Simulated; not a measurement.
# BH₅OSi₂: a spread of methods and bases, part 2 of 2

Gaussian basis; the settings change from run to run. Earlier steps stand in the parts before.

## Step 6: CAM-B3LYP/aug-cc-pVTZ

This run has charge +1, multiplicity 2, coordinates scaled by 0.96.

Input file in.yaml:

```yaml
crystal:
  periodic: [false, false, false]
  atoms:
    - {symbol: Si, position_ang: [-0.619655, 0.955572, -1.090001]}
    - {symbol: Si, position_ang: [0.107737, -0.825819, 0.053008]}
    - {symbol: B, position_ang: [0.559534, -0.830176, 1.827991]}
    - {symbol: O, position_ang: [1.468776, -0.463963, 1.002081]}
    - {symbol: H, position_ang: [-1.888654, 0.638590, -1.664025]}
    - {symbol: H, position_ang: [-0.767828, 2.057999, -0.197249]}
    - {symbol: H, position_ang: [0.282198, 1.310763, -2.138670]}
    - {symbol: H, position_ang: [0.382163, -1.955804, -0.775131]}
    - {symbol: H, position_ang: [0.560594, -0.931610, 2.965484]}
basis:
  gaussian: {orbitals: aug-cc-pVTZ}
total_charge: 1
magnetization: {spin_polarized: true, initial_magnetization: 1}
hamiltonian: {xc: {name: CAM-B3LYP}}
```

Launch:

```sh
> dft run in.yaml --threads 2 --pin off --events-out ev --progress --plain --max-ram 4352MiB
```

Log:

```text
Functional definition: CAM-B3LYP
  name "CAM-B3LYP"
  cite "Yanai, Tew & Handy, Chem. Phys. Lett. 393, 51 (2004) doi:10.1016/j.cplett.2004.06.011"
  cite "Iikura, Tsuneda, Yanai & Hirao, J. Chem. Phys. 115, 3540 (2001) doi:10.1063/1.1383587"
  cite "Becke, Phys. Rev. A 38, 3098 (1988) doi:10.1103/PhysRevA.38.3098"
  cite "Lee, Yang & Parr, Phys. Rev. B 37, 785 (1988) doi:10.1103/PhysRevB.37.785"
  cite "Vosko, Wilk & Nusair, Can. J. Phys. 58, 1200 (1980) doi:10.1139/p80-159"
  parameter alpha = 0.19
  parameter beta = 0.46
  parameter omega = 0.33/bohr
  parameter ac = 0.81
  # Exact exchange under (alpha + beta erf(omega r))/r, Becke's under what is left of 1/r.
  exchange = (1 - alpha - beta)*b88_x + beta*b88_x_sr(omega) + alpha*exact_x + beta*exact_x_lr(omega)
  correlation = (1 - ac)*vwn5_c + ac*lyp_c
1466 factors; their error is unknown
563 factors; integrals over basis functions are off by at most 3.1e-5 eV
mean field evaluation 1: about -18539.7561 eV, gradient 5.8e1 eV
mean field evaluation 2: about -18504.8752 eV, gradient 1.1e2 eV
mean field evaluation 4: about -18551.2039 eV, gradient 3.6e0 eV
mean field evaluation 8: about -18551.3093 eV, gradient 2.8e-1 eV
mean field evaluation 16: about -18551.3721 eV, gradient 1.1e-3 eV
mean field -18551.37213783 eV, -681.7503514937 hartree, gradient 6.3e-5 eV, S^2 0.754869; 2 other end points of the search recorded, 0 dependent functions left out
reference -18551.37228253 eV, -681.7503568110 hartree; 23, 22 occupied and 284, 285 virtual orbitals, 1466 factors
Total energy: -18551.37228253 eV, -681.7503568110 hartree
```

Wall time 27 s (2 threads of Arm Neoverse V2, shared host); peak memory 1.1 GiB.

⟨S²⟩ 0.755.

## Step 7: HSE06/cc-pVTZ

Set apart from the defaults: D4 dispersion.

Input file in.yaml:

```yaml
crystal:
  periodic: [false, false, false]
  atoms:
    - {symbol: Si, position_ang: [-0.645474, 0.995388, -1.135418]}
    - {symbol: Si, position_ang: [0.112226, -0.860228, 0.055217]}
    - {symbol: B, position_ang: [0.582848, -0.864767, 1.904157]}
    - {symbol: O, position_ang: [1.529975, -0.483295, 1.043835]}
    - {symbol: H, position_ang: [-1.967347, 0.665198, -1.733359]}
    - {symbol: H, position_ang: [-0.799820, 2.143749, -0.205468]}
    - {symbol: H, position_ang: [0.293956, 1.365378, -2.227782]}
    - {symbol: H, position_ang: [0.398086, -2.037296, -0.807428]}
    - {symbol: H, position_ang: [0.583952, -0.970427, 3.089046]}
basis:
  gaussian: {orbitals: cc-pVTZ}
hamiltonian: {xc: {name: HSE06}, dispersion: d4}
```

Launched as before.

Log:

```text
Functional definition: HSE06
  name "HSE06"
  cite "Heyd, Scuseria & Ernzerhof, J. Chem. Phys. 118, 8207 (2003) doi:10.1063/1.1564060"
  cite "Krukau, Vydrov, Izmaylov & Scuseria, J. Chem. Phys. 125, 224106 (2006) doi:10.1063/1.2404663"
  cite "Heyd & Scuseria, J. Chem. Phys. 120, 7274 (2004) doi:10.1063/1.1668634"
  cite "Ernzerhof & Perdew, J. Chem. Phys. 109, 3313 (1998) doi:10.1063/1.476928"
  cite "Perdew, Burke & Ernzerhof, Phys. Rev. Lett. 77, 3865 (1996) doi:10.1103/PhysRevLett.77.3865"
  parent pbe
  parameter a = 0.25
  parameter omega = 0.11/bohr
  # The whole range is PBE's own exchange, as in plane waves. The composition of these papers is wPBEh.
  exchange = pbe_x - a*pbe_x_sr(omega) + a*exact_x_sr(omega)
  correlation = pbe_c
1247 factors; their error is unknown
109 factors; integrals over basis functions are off by at most 8.6e-7 eV
mean field evaluation 1: about -18546.4794 eV, gradient 5.0e1 eV
mean field evaluation 2: about -18522.8052 eV, gradient 1.2e2 eV
mean field evaluation 4: about -18551.1885 eV, gradient 5.5e0 eV
mean field evaluation 8: about -18551.3243 eV, gradient 2.7e-1 eV
mean field evaluation 16: about -18551.3244 eV, gradient 2.5e-5 eV
mean field -18551.32438193 eV, -681.7485964967 hartree, gradient 2.5e-5 eV, S^2 0.000000; 0 other end points of the search recorded, 0 dependent functions left out
reference -18551.32442860 eV, -681.7485982116 hartree; 23, 23 occupied and 175, 175 virtual orbitals, 1247 factors
Total energy: -18551.47227682 eV, -681.7540315336 hartree
```

It took 2.8 s on 2 threads of Arm Neoverse V2, shared host.

## Step 8: r2SCAN/cc-pVTZ-DK

Changes to in.yaml since step 7:

```diff
@@ -13,3 +13,4 @@
 basis:
-  gaussian: {orbitals: cc-pVTZ}
-hamiltonian: {xc: {name: HSE06}, dispersion: d4}
+  gaussian: {orbitals: cc-pVTZ-DK}
+hamiltonian: {xc: {name: r2SCAN}}
+output: {forces: true}
```

Same command.

Log:

```text
Functional definition: r2SCAN
  name "r2SCAN"
  cite "Furness, Kaplan, Ning, Perdew & Sun, J. Phys. Chem. Lett. 11, 8208 (2020) doi:10.1021/acs.jpclett.0c02405"
  cite "Furness, Kaplan, Ning, Perdew & Sun, J. Phys. Chem. Lett. 11, 9248 (2020) doi:10.1021/acs.jpclett.0c03077"
  parent r2scan
  parameter k0 = 0.174
  parameter k1 = 0.065
  parameter a1 = 4.9479
  exchange = r2scan_x(k0 = k0, k1 = k1, a1 = a1)
  correlation = r2scan_c
1218 factors; their error is unknown
mean field evaluation 1: about -18587.9784 eV, gradient 5.4e1 eV
mean field evaluation 2: about -18548.1623 eV, gradient 1.4e2 eV
mean field evaluation 4: about -18593.3234 eV, gradient 8.7e0 eV
mean field evaluation 8: about -18593.5082 eV, gradient 1.6e-1 eV
mean field evaluation 16: about -18593.4435 eV, gradient 2.1e-4 eV
mean field -18593.44345992 eV, -683.2964440634 hartree, gradient 3.9e-5 eV, S^2 0.000000; 0 other end points of the search recorded, 0 dependent functions left out
the calculation of the forces begins
reference -18593.44347349 eV, -683.2964445622 hartree; 23, 23 occupied and 175, 175 virtual orbitals, 1218 factors
Total energy: -18593.44347349 eV, -683.2964445622 hartree
Relativity: scalar
Atom 0 at    -0.645474     0.995388    -1.135418 Å, force     0.015660    -0.014326    -0.002303 eV/Å
Atom 1 at     0.112226    -0.860228     0.055217 Å, force    -0.339480    -0.070156    -0.241457 eV/Å
Atom 2 at     0.582848    -0.864767     1.904157 Å, force    -0.081005    -0.057353     0.254916 eV/Å
Atom 3 at     1.529975    -0.483295     1.043835 Å, force     0.379318     0.114850     0.085640 eV/Å
Atom 4 at    -1.967347     0.665198    -1.733359 Å, force    -0.008736     0.004798    -0.008006 eV/Å
Atom 5 at    -0.799820     2.143749    -0.205468 Å, force    -0.004622     0.020027     0.002355 eV/Å
Atom 6 at     0.293956     1.365378    -2.227782 Å, force     0.002287     0.023920    -0.023005 eV/Å
Atom 7 at     0.398086    -2.037296    -0.807428 Å, force     0.026628    -0.028587    -0.022028 eV/Å
Atom 8 at     0.583952    -0.970427     3.089046 Å, force     0.009949     0.006827    -0.046112 eV/Å
Dipole moment:    -0.175670    -0.014049    -0.069429 e Å
```

Wall time 5.5 s (2 threads of Arm Neoverse V2, shared host).

Largest force 0.422 eV/Å, dipole 0.91 D.

## Step 9: PBE0-DH/cc-pVDZ

Options: atoms shaken by 0.08 Å, density fitting with cc-pVTZ-jkfit.

Input file in.yaml:

```yaml
crystal:
  periodic: [false, false, false]
  atoms:
    - {symbol: Si, position_ang: [-0.720201, 0.943702, -1.107972]}
    - {symbol: Si, position_ang: [0.226380, -0.719798, 0.028015]}
    - {symbol: B, position_ang: [0.555887, -0.843505, 1.862064]}
    - {symbol: O, position_ang: [1.622274, -0.491540, 0.969153]}
    - {symbol: H, position_ang: [-2.013751, 0.770265, -1.630169]}
    - {symbol: H, position_ang: [-0.822175, 2.165740, -0.229910]}
    - {symbol: H, position_ang: [0.259174, 1.335765, -2.229431]}
    - {symbol: H, position_ang: [0.312552, -1.979230, -0.723625]}
    - {symbol: H, position_ang: [0.615057, -0.852818, 3.118166]}
basis:
  gaussian: {orbitals: cc-pVDZ, fitting: {mean_field: cc-pVTZ-jkfit}}
hamiltonian: {xc: {name: PBE0-DH}}
```

Launched as before.

Log:

```text
Functional definition: PBE0-DH
  name "PBE0-DH"
  cite "Brémond & Adamo, J. Chem. Phys. 135, 024106 (2011) doi:10.1063/1.3604569"
  cite "Perdew, Burke & Ernzerhof, Phys. Rev. Lett. 77, 3865 (1996) doi:10.1103/PhysRevLett.77.3865"
  parameter a = 1/2
  parameter c = 1/8
  exchange = (1 - a)*pbe_x + a*exact_x
  correlation = (1 - c)*pbe_c + c*(mp2_os + mp2_ss)
550 factors; integrals over basis functions are off by at most 1.1e-1 eV
mean field evaluation 1: about -18543.0042 eV, gradient 3.8e1 eV
mean field evaluation 2: about -18543.0050 eV, gradient 3.8e1 eV
mean field evaluation 4: about -18545.8928 eV, gradient 3.3e0 eV
mean field evaluation 8: about -18545.9237 eV, gradient 4.7e-2 eV
mean field evaluation 16: about -18545.9237 eV, gradient 4.6e-6 eV
mean field -18545.92373417 eV, -681.5501263520 hartree, gradient 4.6e-6 eV, S^2 0.000000; 0 other end points of the search recorded, 0 dependent functions left out
12 core orbitals not correlated: weight in the atoms' cores, before any rotation towards them, 1.000 or more for the frozen orbitals, at most 0.000 for the correlated occupied ones
reference -18545.92375417 eV, -681.5501270870 hartree; 11, 11 occupied and 66, 66 virtual orbitals, 550 factors
second order -16.16902733 eV of doubles, -0.00000000 eV of singles
Total energy: -18547.94488258 eV, -681.6244021863 hartree
```

Wall time 1.6 s (2 threads of Arm Neoverse V2, shared host).

## Step 10: RPBE/def2-SVP

This run has D4 dispersion, the search for lower states set to full.

Input file in.yaml:

```yaml
crystal:
  periodic: [false, false, false]
  atoms:
    - {symbol: Si, position_ang: [-0.645474, 0.995388, -1.135418]}
    - {symbol: Si, position_ang: [0.112226, -0.860228, 0.055217]}
    - {symbol: B, position_ang: [0.582848, -0.864767, 1.904157]}
    - {symbol: O, position_ang: [1.529975, -0.483295, 1.043835]}
    - {symbol: H, position_ang: [-1.967347, 0.665198, -1.733359]}
    - {symbol: H, position_ang: [-0.799820, 2.143749, -0.205468]}
    - {symbol: H, position_ang: [0.293956, 1.365378, -2.227782]}
    - {symbol: H, position_ang: [0.398086, -2.037296, -0.807428]}
    - {symbol: H, position_ang: [0.583952, -0.970427, 3.089046]}
basis:
  gaussian: {orbitals: def2-SVP}
hamiltonian: {xc: {name: RPBE}, dispersion: d4}
scf: {lower_state_search: full}
```

Same command.

Log:

```text
Functional definition: RPBE
  name "RPBE"
  cite "Hammer, Hansen & Nørskov, Phys. Rev. B 59, 7413 (1999) doi:10.1103/PhysRevB.59.7413"
  cite "Perdew, Burke & Ernzerhof, Phys. Rev. Lett. 77, 3865 (1996) doi:10.1103/PhysRevLett.77.3865"
  parameter kappa = 0.804
  parameter beta = 0.06672455060314922
  exchange = rpbe_x(kappa = kappa, mu = beta*pi^2/3)
  correlation = pbe_c(beta = beta)
979 factors; their error is unknown
mean field evaluation 1: about -18546.0621 eV, gradient 5.0e1 eV
mean field evaluation 2: about -18498.8198 eV, gradient 1.5e2 eV
mean field evaluation 4: about -18551.2404 eV, gradient 1.1e1 eV
mean field evaluation 8: about -18551.5809 eV, gradient 1.7e-1 eV
mean field evaluation 16: about -18551.5067 eV, gradient 1.0e-4 eV
mean field -18551.50665034 eV, -681.7552947372 hartree, gradient 2.5e-5 eV, S^2 0.000000; 0 other end points of the search recorded, 0 dependent functions left out
reference -18551.50668708 eV, -681.7552960873 hartree; 23, 23 occupied and 66, 66 virtual orbitals, 979 factors
Total energy: -18552.12422642 eV, -681.7779902396 hartree
```

Wall time 1.1 s (2 threads of Arm Neoverse V2, shared host).

## Step 11: The runs in one table

| level | charge | multiplicity | geometry | functions | energy (eV) | time |
| --- | --- | --- | --- | --- | --- | --- |
| RPA/6-31++G** | 0 | 3 | relaxed | 114 | -18522.919 | 5.5 s |
| r2SCAN0/def2-SVP | 0 | 1 | shaken | 89 | -18547.894 | 3 s |
| r2SCAN50/6-31++G** | 0 | 1 | relaxed | 114 | -18555.404 | 5.5 s |
| rPW86-PBE/def2-TZVP | 1 | 2 | shaken, point charge | 166 | -18568.030 | 39 s |
| CAM-B3LYP/aug-cc-pVTZ | 1 | 2 | scaled | 307 | -18551.372 | 27 s |
| HSE06/cc-pVTZ | 0 | 1 | relaxed | 198 | -18551.472 | 2.8 s |
| r2SCAN/cc-pVTZ-DK | 0 | 1 | relaxed | 198 | -18593.443 | 5.5 s |
| PBE0-DH/cc-pVDZ | 0 | 1 | shaken | 89 | -18547.945 | 1.6 s |
| RPBE/def2-SVP | 0 | 1 | relaxed | 89 | -18552.124 | 1.1 s |

## Step 12: Summary of results

What follows sums up all 2 parts.

```
                                         quantity                      value
                                             runs                          9
                                         quickest       RPBE/def2-SVP, 1.1 s
                                          slowest  rPW86-PBE/def2-TZVP, 39 s
spread of total energies, same state and geometry                    42.0 eV
                  dipole, same state and geometry             0.91 to 1.40 D
```

Run time spans a factor of 37, from RPBE/def2-SVP to rPW86-PBE/def2-TZVP. The jobs differ in tasks and options as well as level. The totals spread over 42 eV; they can't be compared across methods or bases. Some of these runs are scalar-relativistic and others not, which shifts the totals of all-electron atoms past neon by eV; core potentials, where a basis has them, take the core out of the total altogether. At the PBE0-D4/def2-TZVP geometry and in the same state, runs without warnings or point charges leave forces up to 0.49 eV/Å (r2SCAN50/6-31++G**), against 7.2 eV/Å where the atoms were moved.
